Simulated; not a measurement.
# Ag, Ag31 defect cell: relaxing cell and atoms, single point and relaxing the atoms

The task, for Ag, Ag31 defect cell: 3 runs in a chain (relaxing cell and atoms, single point and relaxing the atoms).

Computed with an electronic-structure code (DFT LDA, scalar-relativistic, plane waves, PAW, unless a step's input says otherwise).

**Measured values to compare with.**

“Reaction selectivity of homochiral versus heterochiral intermolecular reactions of prochiral terminal alkynes on surfaces”, 2019, pmc:6739358 quotes, for a bulk crystal of Ag: lattice constant a 4.086 Å.

The runs below are set against these values where they give the same quantity.

## 1. Starting point

It takes space group Fm-3m (No. 225, cubic). The conventional cell has a = 4.090 Å, b = 4.090 Å, c = 4.090 Å, α = 90.00°, β = 90.00°, γ = 90.00°. Around Ag (site symmetry m-3m) lie 12 Ag at 2.89 Å.

Coordinates:

```cif
data_structure
_symmetry_space_group_name_H-M 'P 1'
_symmetry_Int_Tables_number 1
_cell_length_a 2.8921
_cell_length_b 2.8921
_cell_length_c 2.8921
_cell_angle_alpha 60.000
_cell_angle_beta 60.000
_cell_angle_gamma 60.000
_cell_volume 17.10
loop_
_atom_site_label
_atom_site_type_symbol
_atom_site_fract_x
_atom_site_fract_y
_atom_site_fract_z
_atom_site_occupancy
Ag1 Ag 0.00000 0.00000 0.00000 1
```

## 2. Relaxing cell and atoms: Ag, no spin

Input file input.yaml:

```yaml
crystal:
  lattice:
    - [0.0, 2.045, 2.045]
    - [2.045, 0.0, 2.045]
    - [2.045, 2.045, 0.0]
  atoms:
    - { symbol: Ag, position: [0.0, 0.0, 0.0] }
scf:
  occupations: { method: gaussian, width: 0.1 }
output:
  forces: true
  stress: true
  eigenvalues: true
  write_density: true
  write_potential: true
  elf: true
  volumetric_format: npy
kpoints:
  mp_grid: { grid: [34, 34, 34] }
hamiltonian:
  xc: lda
  pseudopotentials: { kind: paw, paw: { folder: soft_1 } }
relax:
  f_tol: 0.003
  max_steps: 60
  cell: { stress_tol: 0.02 }
```

Started as:

```console
$ dft run input.yaml --threads 8 --pin off --max-ram 16384MiB --backend cpu --events-out ev --progress --plain --runs-dir out
```

Log:

```text
Warning: <dir> the record states the generating functional pbe (its physics header spells it `PBE`), which answers neither for hamiltonian.xc's functional nor for the lda family's — results may be inconsistent (PPs are generated against a specific XC)
Warning: RAYON_NUM_THREADS=8 ignored (pool sized by the plan → 8); use --threads N
Engine: dft, x86_64-unknown-linux-gnu
Pseudopotentials: kind: paw
Pseudopotential: Ag, paw, valence charge 19, recommended cutoff 420 eV (normal), <dir>
Functional definition: SPW92
  exchange = slater_x
  correlation = pw_c
Crystal: 1 atoms, lattice volume = 17.104 Å³
Basis set: ecut = 420 eV, 331 PW (Γ)
Bands: 14, of which v1, the nominal top of the filled ones, is band 10 counted from 1 (9 counted from 0)
Symmetry: 48 space group operations
Space group: Fm-3m (ITA 225), of the structure as read, at distance tolerance 2.6e-5 Å
k-points: 1059 of 39304
Non-local potential: Ag, projectors of the file, l = 0: 3, l = 1: 2, l = 2: 2, l = 3: 1
PAW form: soft (Blöchl's): semilocal exchange-correlation on the pseudo side does not see the compensation charge
PAW frozen core: Ag, regenerated for the run's functional, and the local potential with it (the file was generated under x = pbe(κ = 0.804, μ = 0.2195149727645171), c = pbe(β = 0.06672455060314922))
PAW one-centre angular grid: Ag, 590 points (default); XC on 64 Gauss nodes
Initial density: superposition of atomic densities (chi_scale 0.1, normalization cell)
Initial wavefunctions: pseudopotential atomic-orbital guess
Functional: x = slater, c = lda
SCF iter   1: F=—  HF=-7458.562091 eV  |F-HF|=—  |Δ(HF+E_count)|=         —  Δρ=8.70e-2  dr2=1.36e0  ethr=3.10e-3  ⟨swp⟩=4.4  Hψ=73162  notcnv=0
preconditioner: auto → none  [metal: Δε(μ)=0.031 eV  Ē_g=15.426 eV  σ=0.100 eV  W_gap=0.17  n_scr=8 (ndim 8)  ℏωp=29.8 eV  f_vac=0.000  D(μ)=0.25/eV (n_scr^D=0)  sad-step TF]
SCF iter   2: F=—  HF=-7458.218757 eV  |F-HF|=—  |Δ(HF+E_count)|=   3.43e-1  Δρ=2.76e-2  dr2=1.37e-1  ethr=3.10e-3  ⟨swp⟩=2.6  Hψ=33814  notcnv=0  defer=421
SCF iter   3: F=—  HF=-7458.172054 eV  |F-HF|=—  |Δ(HF+E_count)|=   4.67e-2  Δρ=6.98e-3  dr2=4.63e-3  ethr=7.21e-4  ⟨swp⟩=2.5  Hψ=23668  notcnv=0  defer=421
SCF iter   4: F=—  HF=-7458.172176 eV  |F-HF|=—  |Δ(HF+E_count)|=   1.22e-4  Δρ=1.61e-3  dr2=3.68e-4  ethr=2.44e-5  ⟨swp⟩=2.6  Hψ=26189  notcnv=0  defer=421
SCF iter   5: F=—  HF=-7458.172173 eV  |F-HF|=—  |Δ(HF+E_count)|=   2.41e-6  Δρ=3.32e-5  dr2=7.00e-8  ethr=5.26e-10  ⟨swp⟩=8.9  Hψ=110421  notcnv=0
SCF iter   6: F=-7458.172173 eV  HF=-7458.172173 eV  |F-HF|=1.11e-8  |Δ(HF+E_count)|=   7.02e-9  Δρ=9.32e-6  dr2=1.44e-8  ethr=3.68e-10  ⟨swp⟩=4.6  Hψ=71101  notcnv=0
SCF 1 converged in 6 iterations: F = -7458.172173 eV  dr2 = 1.44e-8
relax step   1: F+E_penalty+E_count = -7458.17217343 eV  Δ(F+E_penalty+E_count) = +0.000e0 eV  max|allowed force component| = 0.000e0 eV/Å  Δτ_max = 0.0000 Å  P = -7.599 GPa  Ω = 17.104 Å³  (6 SCF iters, dr2 threshold 1.00e-7 eV, accepted)
Crystal: 1 atoms, lattice volume = 15.017 Å³
Basis set: ecut = 420 eV, 283 PW (Γ)
Initial density: handed on by an earlier stage of this run
Initial wavefunctions: those handed on with the density
iter 1 solved again at ethr=1.54e-4 eV; its pass at ethr=3.10e-3 eV (dr2=2.93e-2 eV) is discarded
SCF iter   1: F=—  HF=-7458.179097 eV  |F-HF|=—  |Δ(HF+E_count)|=         —  Δρ=1.37e-2  dr2=2.95e-2  ethr=1.54e-4  ⟨swp⟩=1.0  Hψ=103673  notcnv=0
preconditioner: auto → none  [metal: Δε(μ)=0.028 eV  Ē_g=17.388 eV  σ=0.100 eV  W_gap=0.16  n_scr=8 (ndim 8)  ℏωp=31.8 eV  f_vac=0.000  D(μ)=0.21/eV (n_scr^D=0)]
SCF iter   2: F=—  HF=-7458.171506 eV  |F-HF|=—  |Δ(HF+E_count)|=   7.59e-3  Δρ=7.68e-3  dr2=4.46e-3  ethr=1.54e-4  ⟨swp⟩=2.0  Hψ=25282  notcnv=0
SCF iter   3: F=—  HF=-7458.170049 eV  |F-HF|=—  |Δ(HF+E_count)|=   1.46e-3  Δρ=2.26e-3  dr2=3.19e-4  ethr=2.35e-5  ⟨swp⟩=2.4  Hψ=23681  notcnv=0
SCF iter   4: F=—  HF=-7458.169989 eV  |F-HF|=—  |Δ(HF+E_count)|=   5.98e-5  Δρ=1.74e-4  dr2=1.63e-6  ethr=1.68e-6  ⟨swp⟩=2.0  Hψ=23093  notcnv=0
SCF iter   5: F=—  HF=-7458.169976 eV  |F-HF|=—  |Δ(HF+E_count)|=   1.29e-5  Δρ=2.20e-5  dr2=5.05e-8  ethr=5.26e-10  ⟨swp⟩=7.9  Hψ=96289  notcnv=0
SCF iter   6: F=-7458.169976 eV  HF=-7458.169976 eV  |F-HF|=8.19e-12  |Δ(HF+E_count)|=   5.08e-9  Δρ=1.36e-6  dr2=5.32e-11  ethr=2.66e-10  ⟨swp⟩=4.1  Hψ=70616  notcnv=0
SCF 2 converged in 6 iterations: F = -7458.169976 eV  dr2 = 5.32e-11
relax step   2: F+E_penalty+E_count = -7458.16997611 eV  Δ(F+E_penalty+E_count) = +2.197e-3 eV  max|allowed force component| = 0.000e0 eV/Å  Δτ_max = 0.0000 Å  P = +10.674 GPa  Ω = 15.017 Å³  energy of the carried Pulay correction = +6.313e-4 eV  (6 SCF iters, dr2 threshold 1.00e-7 eV, rejected (line search))
Crystal: 1 atoms, lattice volume = 16.170 Å³
iter 1 solved again at ethr=5.42e-5 eV; its pass at ethr=3.10e-3 eV (dr2=1.03e-2 eV) is discarded
SCF iter   1: F=—  HF=-7458.202939 eV  |F-HF|=—  |Δ(HF+E_count)|=         —  Δρ=7.69e-3  dr2=1.05e-2  ethr=5.42e-5  ⟨swp⟩=1.0  Hψ=102609  notcnv=0
preconditioner: auto → none  [metal: Δε(μ)=0.014 eV  Ē_g=16.766 eV  σ=0.100 eV  W_gap=0.08  n_scr=8 (ndim 8)  ℏωp=30.6 eV  f_vac=0.000  D(μ)=0.29/eV (n_scr^D=0)]
SCF iter   2: F=—  HF=-7458.200351 eV  |F-HF|=—  |Δ(HF+E_count)|=   2.59e-3  Δρ=4.70e-3  dr2=1.85e-3  ethr=5.42e-5  ⟨swp⟩=2.1  Hψ=21262  notcnv=0
SCF iter   3: F=—  HF=-7458.199783 eV  |F-HF|=—  |Δ(HF+E_count)|=   5.68e-4  Δρ=1.36e-3  dr2=1.37e-4  ethr=9.72e-6  ⟨swp⟩=2.4  Hψ=22438  notcnv=0
SCF iter   4: F=—  HF=-7458.199749 eV  |F-HF|=—  |Δ(HF+E_count)|=   3.38e-5  Δρ=1.35e-4  dr2=1.20e-6  ethr=7.22e-7  ⟨swp⟩=2.0  Hψ=22879  notcnv=0
SCF iter   5: F=—  HF=-7458.199746 eV  |F-HF|=—  |Δ(HF+E_count)|=   3.18e-6  Δρ=5.39e-6  dr2=1.55e-9  ethr=6.32e-9  ⟨swp⟩=2.2  Hψ=25162  notcnv=0
SCF iter   6: F=—  HF=-7458.199746 eV  |F-HF|=—  |Δ(HF+E_count)|=   2.91e-9  Δρ=5.52e-7  dr2=2.26e-11  ethr=8.15e-12  ⟨swp⟩=2.0  Hψ=16047  notcnv=0
SCF iter   7: F=-7458.199746 eV  HF=-7458.199746 eV  |F-HF|=0.00e0  |Δ(HF+E_count)|=  6.37e-12  Δρ=2.82e-8  dr2=6.47e-14  ethr=1.00e-12  ⟨swp⟩=4.9  Hψ=52117  notcnv=0
SCF 3 converged in 7 iterations: F = -7458.199746 eV  dr2 = 6.47e-14
relax step   3: F+E_penalty+E_count = -7458.19974571 eV  Δ(F+E_penalty+E_count) = -2.757e-2 eV  max|allowed force component| = 0.000e0 eV/Å  Δτ_max = 0.0000 Å  P = -1.344 GPa  Ω = 16.170 Å³  energy of the carried Pulay correction = +2.729e-4 eV  (7 SCF iters, accepted)
Crystal: 1 atoms, lattice volume = 16.010 Å³
iter 1 solved again at ethr=7.85e-7 eV; its pass at ethr=3.10e-3 eV (dr2=1.49e-4 eV) is discarded
SCF iter   1: F=—  HF=-7458.200536 eV  |F-HF|=—  |Δ(HF+E_count)|=         —  Δρ=1.06e-3  dr2=1.97e-4  ethr=7.85e-7  ⟨swp⟩=2.0  Hψ=97606  notcnv=0
preconditioner: auto → none  [metal: Δε(μ)=0.009 eV  Ē_g=16.797 eV  σ=0.100 eV  W_gap=0.05  n_scr=8 (ndim 8)  ℏωp=30.8 eV  f_vac=0.000  D(μ)=0.27/eV (n_scr^D=0)]
SCF iter   2: F=—  HF=-7458.200493 eV  |F-HF|=—  |Δ(HF+E_count)|=   4.29e-5  Δρ=6.34e-4  dr2=3.39e-5  ethr=7.85e-7  ⟨swp⟩=2.0  Hψ=20815  notcnv=0
SCF iter   3: F=—  HF=-7458.200473 eV  |F-HF|=—  |Δ(HF+E_count)|=   2.00e-5  Δρ=1.78e-4  dr2=2.26e-6  ethr=1.79e-7  ⟨swp⟩=2.3  Hψ=21790  notcnv=0
SCF iter   4: F=-7458.200473 eV  HF=-7458.200473 eV  |F-HF|=4.81e-9  |Δ(HF+E_count)|=   5.28e-7  Δρ=1.52e-5  dr2=1.43e-8  ethr=5.26e-10  ⟨swp⟩=5.3  Hψ=78981  notcnv=0
SCF 4 converged in 4 iterations: F = -7458.200473 eV  dr2 = 1.43e-8
relax step   4: F+E_penalty+E_count = -7458.20047273 eV  Δ(F+E_penalty+E_count) = -7.270e-4 eV  max|allowed force component| = 0.000e0 eV/Å  Δτ_max = 0.0000 Å  P = +0.002 GPa  Ω = 16.010 Å³  energy of the carried Pulay correction = +3.212e-4 eV  (4 SCF iters, dr2 threshold 1.00e-7 eV, accepted)
Initial wavefunctions: pseudopotential atomic-orbital guess (no wavefunctions were taken with the density)
iter 1 solved again at ethr=2.24e-7 eV; its pass at ethr=3.10e-3 eV (dr2=4.26e-5 eV) is discarded
SCF iter   1: F=—  HF=-7458.200102 eV  |F-HF|=—  |Δ(HF+E_count)|=         —  Δρ=1.18e-4  dr2=4.59e-7  ethr=2.24e-7  ⟨swp⟩=2.5  Hψ=109762  notcnv=0
preconditioner: auto → none  [metal: Δε(μ)=0.009 eV  Ē_g=16.807 eV  σ=0.100 eV  W_gap=0.05  n_scr=8 (ndim 8)  ℏωp=30.8 eV  f_vac=0.000  D(μ)=0.27/eV (n_scr^D=0)]
SCF iter   2: F=—  HF=-7458.200099 eV  |F-HF|=—  |Δ(HF+E_count)|=   3.14e-6  Δρ=5.23e-5  dr2=1.50e-7  ethr=2.41e-9  ⟨swp⟩=2.0  Hψ=24551  notcnv=0
SCF iter   3: F=—  HF=-7458.200099 eV  |F-HF|=—  |Δ(HF+E_count)|=  4.00e-10  Δρ=2.66e-5  dr2=1.75e-8  ethr=7.91e-10  ⟨swp⟩=2.6  Hψ=20684  notcnv=0
SCF iter   4: F=—  HF=-7458.200099 eV  |F-HF|=—  |Δ(HF+E_count)|=   6.16e-9  Δρ=2.31e-6  dr2=1.20e-10  ethr=9.22e-11  ⟨swp⟩=2.2  Hψ=23765  notcnv=0
SCF iter   5: F=-7458.200099 eV  HF=-7458.200099 eV  |F-HF|=0.00e0  |Δ(HF+E_count)|=  1.73e-10  Δρ=7.03e-8  dr2=8.82e-14  ethr=1.00e-12  ⟨swp⟩=4.0  Hψ=57818  notcnv=0
SCF 5 converged in 5 iterations: F = -7458.200099 eV  dr2 = 8.82e-14
relax step   5: F+E_penalty+E_count = -7458.20009878 eV  Δ(F+E_penalty+E_count) = +3.740e-4 eV  max|allowed force component| = 0.000e0 eV/Å  Δτ_max = 0.0000 Å  P = +0.017 GPa  Ω = 16.010 Å³  stress off target by 1.75e-2 GPa  SCF on the basis re-selected at this cell (its energy is not comparable with the rows above)  (5 SCF iters)
basis re-selected at this cell: Δ(F+E_penalty+E_count) = +3.740e-4 eV, ΔP = +0.015 GPa vs the last step (what re-selecting the basis moved, of the pressure what is left beyond the Pulay correction that the steps carried, after the strain that the cell walked since its last selection, with what the two solves' SCF thresholds leave and, on support functions, any second-order correction that the steps lacked; it is no measure of the basis error at this ecutwfc). This SCF's stress stands 1.75e-2 GPa from its target on what of the cell is left free (relax.cell.stress_tol is 2.00e-2 GPa) and its largest allowed force component is 0.00e0 eV/Å (relax.f_tol is 3.00e-3 eV/Å): within both
SCF converged after 5 iterations
Free energy (F): -7458.200099 eV
Harris-Foulkes:  -7458.200099 eV  (|F-HF|=0.00e0)
Internal energy: -7458.198728 eV  (E = F + TS)
E sigma→0 (E₀):  -7458.199413 eV
Entropy (-TS):   -0.001371 eV (-1.371 meV/atom)
Fermi energy:    18.357203 eV
--- Per-component energies (eV) ---
  E_band       = -218.201935
  E_kinetic    = 468.312010
  E_local      = -1988.898850  (includes V_loc(G=0)·N_el)
  E_nonlocal   = 38.668972
  E_hartree    = 983.504559
  E_xc         = -158.641180
  E_vxc        = -201.819757  (∫ρ·V_xc dr)
  E_paw        = -3823.303752  (= ΣΔE_a)
  E_vpaw       = -501.473792  (= ΣTr[D̂ρ^β])
  E_aug_tail   = 0.000368  (compensation charges beyond the density's cutoff)
  E_ewald      = -2978.565663
  E_core_change = 0.724808  (= ΣΔE_core)
  E_smearing   = -0.001371  (= −TS)
  E_closure    = 0.000000  (closes the sum)
  Σ components = -7458.200099   (vs F -7458.200099, Δ=0.00e0)
--- Forces (eV/Å), atoms counted from 1 ---
  atom   1  Ag     0.00000000    -0.00000000     0.00000000
  max |Σ_I F_I| component: 5.55e-32 eV/Å
--- Stress (GPa, compression-positive) ---
        0.017489       0.000000       0.000000
       -0.000000       0.017489       0.000000
        0.000000       0.000000       0.017489
  P = ⅓ Tr σ = 0.0175 GPa (0.175 kbar)
--- Band table (eV; the first three rows and the last of 1059) ---
  k-point 0: bands = ["-73.6323", "-37.0502", "-37.0502", "-37.0502", "9.9623", "13.3075", "13.3075", "13.3075", "14.4887", "14.4887", "34.3126", "38.1486", "38.1486", "38.1486"]
  k-point 1: bands = ["-73.6321", "-37.0521", "-37.0505", "-37.0505", "9.9911", "13.2998", "13.3162", "13.3162", "14.4850", "14.4850", "34.3283", "37.9018", "38.1674", "38.1674"]
  k-point 2: bands = ["-73.6315", "-37.0575", "-37.0513", "-37.0513", "10.0769", "13.2782", "13.3414", "13.3414", "14.4751", "14.4751", "34.3643", "37.2769", "38.2220", "38.2220"]
  k-point 1058: bands = ["-73.6009", "-37.1974", "-37.1863", "-37.1326", "12.2842", "12.8291", "13.1393", "14.4924", "15.6243", "24.0819", "24.8381", "25.5822", "26.9012", "40.9054"]
--- Relaxed structure (4 steps of the walk, 3 accepted, 1 SCFs on fresh bases) ---
  F+E_penalty+E_count = -7458.20009878 eV   max|allowed force component| = 0.000e0 eV/Å   (the final SCF, on the basis selected at the relaxed cell)
  cell:  # Å, volume = 16.0097 Å³
    - [-2.006302706328504e-34, 2.000405809236328, 2.000405809236328]
    - [2.000405809236328, -3.1209154017726846e-34, 2.000405809236328]
    - [2.000405809236328, 2.000405809236328, -9.235361809623257e-35]
  atoms:
    - { symbol: Ag, position: [0.0, 0.0, 0.0] }
```

Run time: 6.1 s. Hardware: 8 threads of Intel Xeon 6975P-C (Granite Rapids), shared host; peak memory 0.64 GiB.

Relaxation path:

```csv
step,energy from step 1 (eV/cell),largest force component (eV/Å),pressure (GPa),volume (Å³)
1,0.0000,0.0000,-7.60,17.10
2,0.0022,0.0000,10.67,15.02
3,-0.0276,0.0000,-1.34,16.17
4,-0.0283,0.0000,0.00,16.01
5,-0.0279,0.0000,0.02,16.01
```

Step 1 is the start. Step 5 repeats the geometry before it on a plane-wave basis chosen anew for that cell, so its energy need not be comparable with the rows above. Step 2 was tried and not accepted.

Lengths and angles in the start's conventional setting:

|  | before | after | change |
| --- | --- | --- | --- |
| a (Å) | 4.090 | 4.001 | -2.2 % |
| b (Å) | 4.090 | 4.001 | -2.2 % |
| c (Å) | 4.090 | 4.001 | -2.2 % |
| volume (Å³/atom) | 17.10 | 16.01 | -6.4 % |
| shortest distance (Å) | 2.892 | 2.829 | -2.2 % |
| space group (0.01 Å) | Fm-3m | Fm-3m | same |

The run keeps the 48 symmetry operations of the start, so it could not have lowered the symmetry.

Axes a, b and c in the maps are those of this run's conventional cell (a, b, c = 4.001, 4.001, 4.001 Å).

Density in a lattice plane of the grid's cell (edges 4.00 and 4.00 Å, at 0.000 of the third edge), which holds Ag.

Ten even steps from '0' (0.11 e/Å³) to '9' (23.27 e/Å³):
```
875310000000000000001357
543100000000000000000134
221000000000000000000012
000000000000000000000000
000000000000000000000000
000000000000000000000000
000000000012221000000000
000000000134543100000000
000000001357875310000000
000000001368986310000000
000000001357875310000000
000000000134543100000000
000000000012221000000000
000000000000000000000000
000000000000000000000000
000000000000000000000000
221000000000000000000012
543100000000000000000134
875310000000000000001357
986310000000000000001368
```
Columns run along the first of these edges and rows up along the second, over one cell in 24 and 20 even steps from the bottom left corner. Atoms in the plane (fractional): Ag at (0.00, 0.00), Ag at (0.50, 0.50).

ELF in the same plane.

Values, 12 rows by 12 columns:
```
0.66 0.55 0.41 0.24 0.17 0.17 0.16 0.17 0.17 0.24 0.41 0.55
0.46 0.41 0.30 0.19 0.17 0.17 0.17 0.17 0.17 0.19 0.30 0.41
0.27 0.24 0.19 0.17 0.19 0.24 0.27 0.24 0.19 0.17 0.19 0.24
0.17 0.17 0.17 0.19 0.30 0.41 0.46 0.41 0.30 0.19 0.17 0.17
0.16 0.17 0.17 0.24 0.41 0.55 0.66 0.55 0.41 0.24 0.17 0.17
0.16 0.16 0.17 0.27 0.46 0.66 0.88 0.66 0.46 0.27 0.17 0.16
0.16 0.17 0.17 0.24 0.41 0.55 0.66 0.55 0.41 0.24 0.17 0.17
0.17 0.17 0.17 0.19 0.30 0.41 0.46 0.41 0.30 0.19 0.17 0.17
0.27 0.24 0.19 0.17 0.19 0.24 0.27 0.24 0.19 0.17 0.19 0.24
0.46 0.41 0.30 0.19 0.17 0.17 0.17 0.17 0.17 0.19 0.30 0.41
0.66 0.55 0.41 0.24 0.17 0.17 0.16 0.17 0.17 0.24 0.41 0.55
0.88 0.66 0.46 0.27 0.17 0.16 0.16 0.16 0.17 0.27 0.46 0.66
```
Columns run along the first of these edges and rows up along the second, over one cell in 12 and 12 even steps from the bottom left corner. Atoms in the plane (fractional): Ag at (0.00, 0.00), Ag at (0.50, 0.50).

Both are smooth fields of the valence electrons: close to the nuclei they are not physical.

(Continued in part 2 of 2.)
